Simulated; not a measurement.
# GaAs: stress in a strained cell

Aim: deform GaAs (equal xy, yz and zx engineering shear strains of +2 %) and compute stress, forces and field gradients with LAPW, PAW and all-electron datasets made for the crystal.

Method: DFT LDA, scalar-relativistic.

## 1. The structure to begin with

The structure is cubic, space group F-43m (No. 216). The conventional cell has a = 5.654 Å, b = 5.654 Å, c = 5.654 Å, α = 90.00°, β = 90.00°, γ = 90.00°. Around Ga (site symmetry -43m) lie 4 As at 2.45 Å. As (site symmetry -43m) is surrounded by 4 Ga at 2.45 Å.

Coordinates:

```
Ga As
1.0
     0.00000    2.82685    2.82685
     2.82685    0.00000    2.82685
     2.82685    2.82685    0.00000
Ga As
1 1
Direct
  0.00000 0.00000 0.00000
  0.75000 0.75000 0.75000
```

Atoms are numbered in the order of the input: Ga1, As2.

## 2. After the deformation

Space group F-43m before, R3m after.

## 3. All-electron LAPW

File input.yaml:

```yaml
crystal:
  lattice:
    - [0.056537, 2.8551185, 2.8551185]
    - [2.8551185, 0.056537, 2.8551185]
    - [2.8551185, 2.8551185, 0.056537]
  atoms:
    - { symbol: Ga, position: [0.0, 0.0, 0.0] }
    - { symbol: As, position: [0.75, 0.75, 0.75] }
kpoints:
  mp_grid: { grid: [10, 10, 10] }
  band_path:
    path:
      - [0.0, 0.0, 0.0]
      - [-0.5, -0.5, -0.5]
      - [-0.5, -0.2451701269, -0.7548298731]
      - [-0.2451701269, 0.2451701269, -0.5]
      - [0.0, 0.0, -0.5]
      - [0.0, 0.0, 0.0]
      - [0.0, 0.3725850634, -0.3725850634]
      - [-0.3725850634, 0.0, -0.6274149366]
      - [-0.5, 0.0, -0.5]
    npoints: 5
scf:
  occupations: { method: fermi_dirac, width: 0.08 }
hamiltonian:
  xc: lda
  pseudopotentials: { kind: all_electron, lapw: { basis_error: 0.001 } }
output:
  forces: true
  stress: true
  eigenvalues: true
```

On the command line:

```bash
> dft run input.yaml --threads 1 --pin off --max-ram 3072MiB --backend cpu --events-out ev --progress --plain --runs-dir out
```

Log (excerpt; [...] marks lines left out):

```text
LAPW: plane waves up to 9.191 Å⁻¹, error target 1.0e-3 eV per atom; small_component_spin mean_spin; Ga in spheres of 1.225 Å, 21 of its electrons in bands, Dirac shells []; As in spheres of 1.206 Å, 23 of its electrons in bands, Dirac shells []
[...]
Pseudopotentials: kind: all_electron
Pseudopotential: Ga, LAPW, valence charge 21, Koelling and Harmon's equation, gaussian nucleus
Pseudopotential: As, LAPW, valence charge 23, Koelling and Harmon's equation, gaussian nucleus
Functional definition: SPW92
[...]
Crystal: 2 atoms, lattice volume = 45.166 Å³
Basis set: ecut = 321.8398565227513 eV, 579 PW (Γ), exchange–correlation at level 2
Bands: 27, of which v1, the nominal top of the filled ones, is band 22 counted from 1 (21 counted from 0)
Symmetry: 6 space group operations
Space group: R3m (ITA 160), of the structure as read, at distance tolerance 3.6e-5 Å
k-points: 116 of 1000 (time reversal used)
[...]
SCF iter   1: F=—  HF=-114266.338558 eV  |F-HF|=—  |Δ(HF+E_count)|=         —  Δρ=3.03e-2  dr2=5.52e-1  ethr=1.25e-3  ⟨swp⟩=2.0  Hψ=19243  notcnv=0
[...]
the basis was enlarged: its passes take 30.7 KiB over the memory plan, 1 of 1 planned eigensolver slots
[...]
SCF iter   7: F=-114266.123407 eV  HF=-114266.123407 eV  |F-HF|=1.43e-9  |Δ(HF+E_count)|=   5.80e-7  Δρ=7.71e-6  dr2=1.88e-8  ethr=1.85e-9  ⟨swp⟩=2.2  Hψ=8729  notcnv=0
[...]
NSCF: frozen V_eff on 41 k-points
SCF converged after 7 iterations
Free energy (F): -114266.123407 eV
[...]
E sigma→0 (E₀):  -114266.123201 eV
Entropy (-TS):   -0.000411 eV (-0.205 meV/atom)
Fermi energy:    9.287995 eV
[...]
--- Forces (eV/Å), atoms counted from 1 ---
  atom   1  Ga    -0.11473293    -0.11473293    -0.11473293
  atom   2  As     0.11473449     0.11473449     0.11473449
[...]
--- Stress (GPa, compression-positive) ---
       -1.711246      -1.395131      -1.395131
       -1.395131      -1.711246      -1.395131
       -1.395131      -1.395131      -1.711246
  P = ⅓ Tr σ = -1.7112 GPa (-17.112 kbar)
--- Band table (eV; the first three rows and the last of 116) ---
[...]
```

Wall time 42 s (1 thread of Intel Xeon Platinum 8488C (Sapphire Rapids), shared host); peak memory 0.53 GiB.

Read from it: pressure -1.71 GPa; gap 0.25 eV, direct at Γ; largest force 0.199 eV/Å.

## 4. PAW on the default files

File input.yaml:

```yaml
crystal:
  lattice:
    - [0.056537, 2.8551185, 2.8551185]
    - [2.8551185, 0.056537, 2.8551185]
    - [2.8551185, 2.8551185, 0.056537]
  atoms:
    - { symbol: Ga, position: [0.0, 0.0, 0.0] }
    - { symbol: As, position: [0.75, 0.75, 0.75] }
kpoints:
  mp_grid: { grid: [10, 10, 10] }
scf:
  occupations: { method: fermi_dirac, width: 0.08 }
hamiltonian:
  xc: lda
  pseudopotentials: { kind: paw }
output:
  forces: true
  stress: true
  eigenvalues: true
  efg: { contact_densities: true }
```

On the command line:

```bash
> dft run input.yaml --threads 1 --pin off --max-ram 3072MiB --backend cpu --events-out ev --progress --plain --runs-dir out
```

Log (excerpt; [...] marks lines left out):

```text
[...]
Pseudopotentials: kind: paw
Pseudopotential: Ga, paw, valence charge 13, recommended cutoff 420 eV (normal)
Pseudopotential: As, paw, valence charge 15, recommended cutoff 420 eV (normal)
Functional definition: SPW92
[...]
Crystal: 2 atoms, lattice volume = 45.166 Å³
Basis set: ecut = 420 eV, 881 PW (Γ)
Bands: 18, of which v1, the nominal top of the filled ones, is band 14 counted from 1 (13 counted from 0)
Symmetry: 6 space group operations
Space group: R3m (ITA 160), of the structure as read, at distance tolerance 3.6e-5 Å
k-points: 116 of 1000 (time reversal used)
[...]
SCF iter   1: F=—  HF=-8481.280888 eV  |F-HF|=—  |Δ(HF+E_count)|=         —  Δρ=5.18e-3  dr2=8.08e-3  ethr=1.77e-3  ⟨swp⟩=5.5  Hψ=9998  notcnv=0
[...]
  atom   1  Ga    -0.11455599    -0.11455599    -0.11455599
  atom   2  As     0.11455442     0.11455442     0.11455442
[...]
--- Stress (GPa, compression-positive) ---
       -1.741445      -1.396317      -1.396317
       -1.396317      -1.741445      -1.396317
       -1.396317      -1.396317      -1.741445
  P = ⅓ Tr σ = -1.7414 GPa (-17.414 kbar)
--- PAW observables at the nuclei: V_zz in 10²¹ V/m², potentials from the cell's mean, atoms counted from 1 ---
  atom   1  Ga V_zz =    +1.709922   η = 0.0000   by run symmetry: allowed
            electrostatic potential = -4130.674644 V   contact ρ = 186470.707610 e/Å³
  atom   2  As V_zz =    +1.680304   η = 0.0000   by run symmetry: allowed
            electrostatic potential = -4514.389231 V   contact ρ = 234348.939246 e/Å³
--- Band table (eV; the first three rows and the last of 116) ---
  k-point 0: bands = ["-27.4214", "-27.4207", "-27.4207", "-27.4106", "-27.4106", "-7.0282", "-7.0282", "-7.0241", "-6.9482", "-6.9482", "-4.9139", "7.7849", "7.9057", "7.9057", "8.1570", "11.3201", "11.7022", "11.7022"]
[...]
```

Wall time 6.5 s (1 thread of Intel Xeon Platinum 8488C (Sapphire Rapids), shared host); peak memory 0.47 GiB.

Read from it: pressure -1.74 GPa; gap on the k mesh 0.25 eV; largest force 0.198 eV/Å; Vzz Ga1 1.71 (η = 0.00), As2 1.68 (η = 0.00) (10²¹ V/m²).

## 5. Datasets made for this crystal

Changes to input.yaml since step 4:

```diff
@@ -14,3 +14,3 @@
   xc: lda
-  pseudopotentials: { kind: paw }
+  pseudopotentials: { kind: all_electron, datasets: crystal }
 output:
```

On the command line:

```bash
> dft run input.yaml --threads 1 --pin off --max-ram 3072MiB --backend cpu --events-out ev --progress --plain --runs-dir out
```

Log (excerpt; [...] marks lines left out):

```text
[...]
Pseudopotentials: kind: all_electron
Pseudopotential: Ga, paw, valence charge 13, recommended cutoff 220 eV (normal), Koelling and Harmon's equation, gaussian nucleus
Pseudopotential: As, paw, valence charge 15, recommended cutoff 220 eV (normal), Koelling and Harmon's equation, gaussian nucleus
Functional definition: SPW92
[...]
Crystal: 2 atoms, lattice volume = 45.166 Å³
Basis set: ecut = 220 eV, 333 PW (Γ)
Bands: 13, of which v1, the nominal top of the filled ones, is band 9 counted from 1 (8 counted from 0)
Symmetry: 6 space group operations
Space group: R3m (ITA 160), of the structure as read, at distance tolerance 3.6e-5 Å
k-points: 116 of 1000 (time reversal used)
[...]
SCF iter   1: F=—  HF=-114266.338754 eV  |F-HF|=—  |Δ(HF+E_count)|=         —  Δρ=3.43e-2  dr2=6.38e-1  ethr=3.38e-3  ⟨swp⟩=3.4  Hψ=8717  notcnv=0
[...]
  atom   1  Ga    -0.11483790    -0.11483790    -0.11483790
  atom   2  As     0.11483372     0.11483372     0.11483372
[...]
--- Stress (GPa, compression-positive) ---
       -1.711000      -1.395632      -1.395632
       -1.395632      -1.711000      -1.395632
       -1.395632      -1.395632      -1.711000
  P = ⅓ Tr σ = -1.7110 GPa (-17.110 kbar)
  It holds what live shells' own plane waves past their cutoff add
--- PAW observables at the nuclei: V_zz in 10²¹ V/m², potentials from the cell's mean, atoms counted from 1 ---
  atom   1  Ga V_zz =    +1.705254   η = 0.0000   by run symmetry: allowed
            electrostatic potential = -4127.233364 V   contact ρ = 186537.256859 e/Å³
  atom   2  As V_zz =    +1.680555   η = 0.0000   by run symmetry: allowed
            electrostatic potential = -4510.864835 V   contact ρ = 234416.119694 e/Å³
--- Band table (eV; the first three rows and the last of 116) ---
  k-point 0: bands = ["-5.8340", "-5.8340", "-5.8295", "-5.7538", "-5.7538", "-3.7381", "8.9626", "9.0834", "9.0834", "9.3328", "12.4980"]
[...]
```

Wall time 15 s (1 thread of Intel Xeon Platinum 8488C (Sapphire Rapids), shared host); peak memory 0.63 GiB.

Read from it: pressure -1.71 GPa; gap on the k mesh 0.25 eV; largest force 0.199 eV/Å; Vzz Ga1 1.71 (η = 0.00), As2 1.68 (η = 0.00) (10²¹ V/m²).

## 6. Stress and forces compared

Stress (GPa, compression positive):

```tsv
method	xx	yy	zz	yz	xz	xy
LAPW	-1.71	-1.71	-1.71	-1.40	-1.40	-1.40
PAW	-1.74	-1.74	-1.74	-1.40	-1.40	-1.40
crystal datasets	-1.71	-1.71	-1.71	-1.40	-1.40	-1.40
```

Forces (eV/Å):

```tsv
atom	LAPW x	LAPW y	LAPW z	PAW x	PAW y	PAW z	crystal datasets x	crystal datasets y	crystal datasets z
Ga1	-0.115	-0.115	-0.115	-0.115	-0.115	-0.115	-0.115	-0.115	-0.115
As2	0.115	0.115	0.115	0.115	0.115	0.115	0.115	0.115	0.115
```

| method | pressure (GPa) | gap on the k mesh (eV) | largest force (eV/Å) | Vzz Ga1 (10²¹ V/m²) | Vzz As2 (10²¹ V/m²) | SCF cycles, all passes |
| --- | --- | --- | --- | --- | --- | --- |
| LAPW | -1.71 | 0.25 | 0.199 | – | – | 7 |
| PAW | -1.74 | 0.25 | 0.198 | 1.71 | 1.68 | 6 |
| crystal datasets | -1.71 | 0.25 | 0.199 | 1.71 | 1.68 | 8 |

## 7. What came out

| quantity | value |
| --- | --- |
| pressure | LAPW -1.71, PAW -1.74, crystal datasets -1.71 GPa |
| largest shear or deviatoric stress (LAPW) | 1.40 GPa |

In words: The largest part of the stress beyond the pressure is 1.40 GPa in size; the atoms are carried along and not relaxed. No run of the undeformed cell stands beside it, so the pressure holds what the given cell had before the change. PAW: stress within 0.03 GPa of LAPW, forces within 1 meV/Å. Crystal datasets: stress within 0.01 GPa of LAPW, forces within 1 meV/Å.
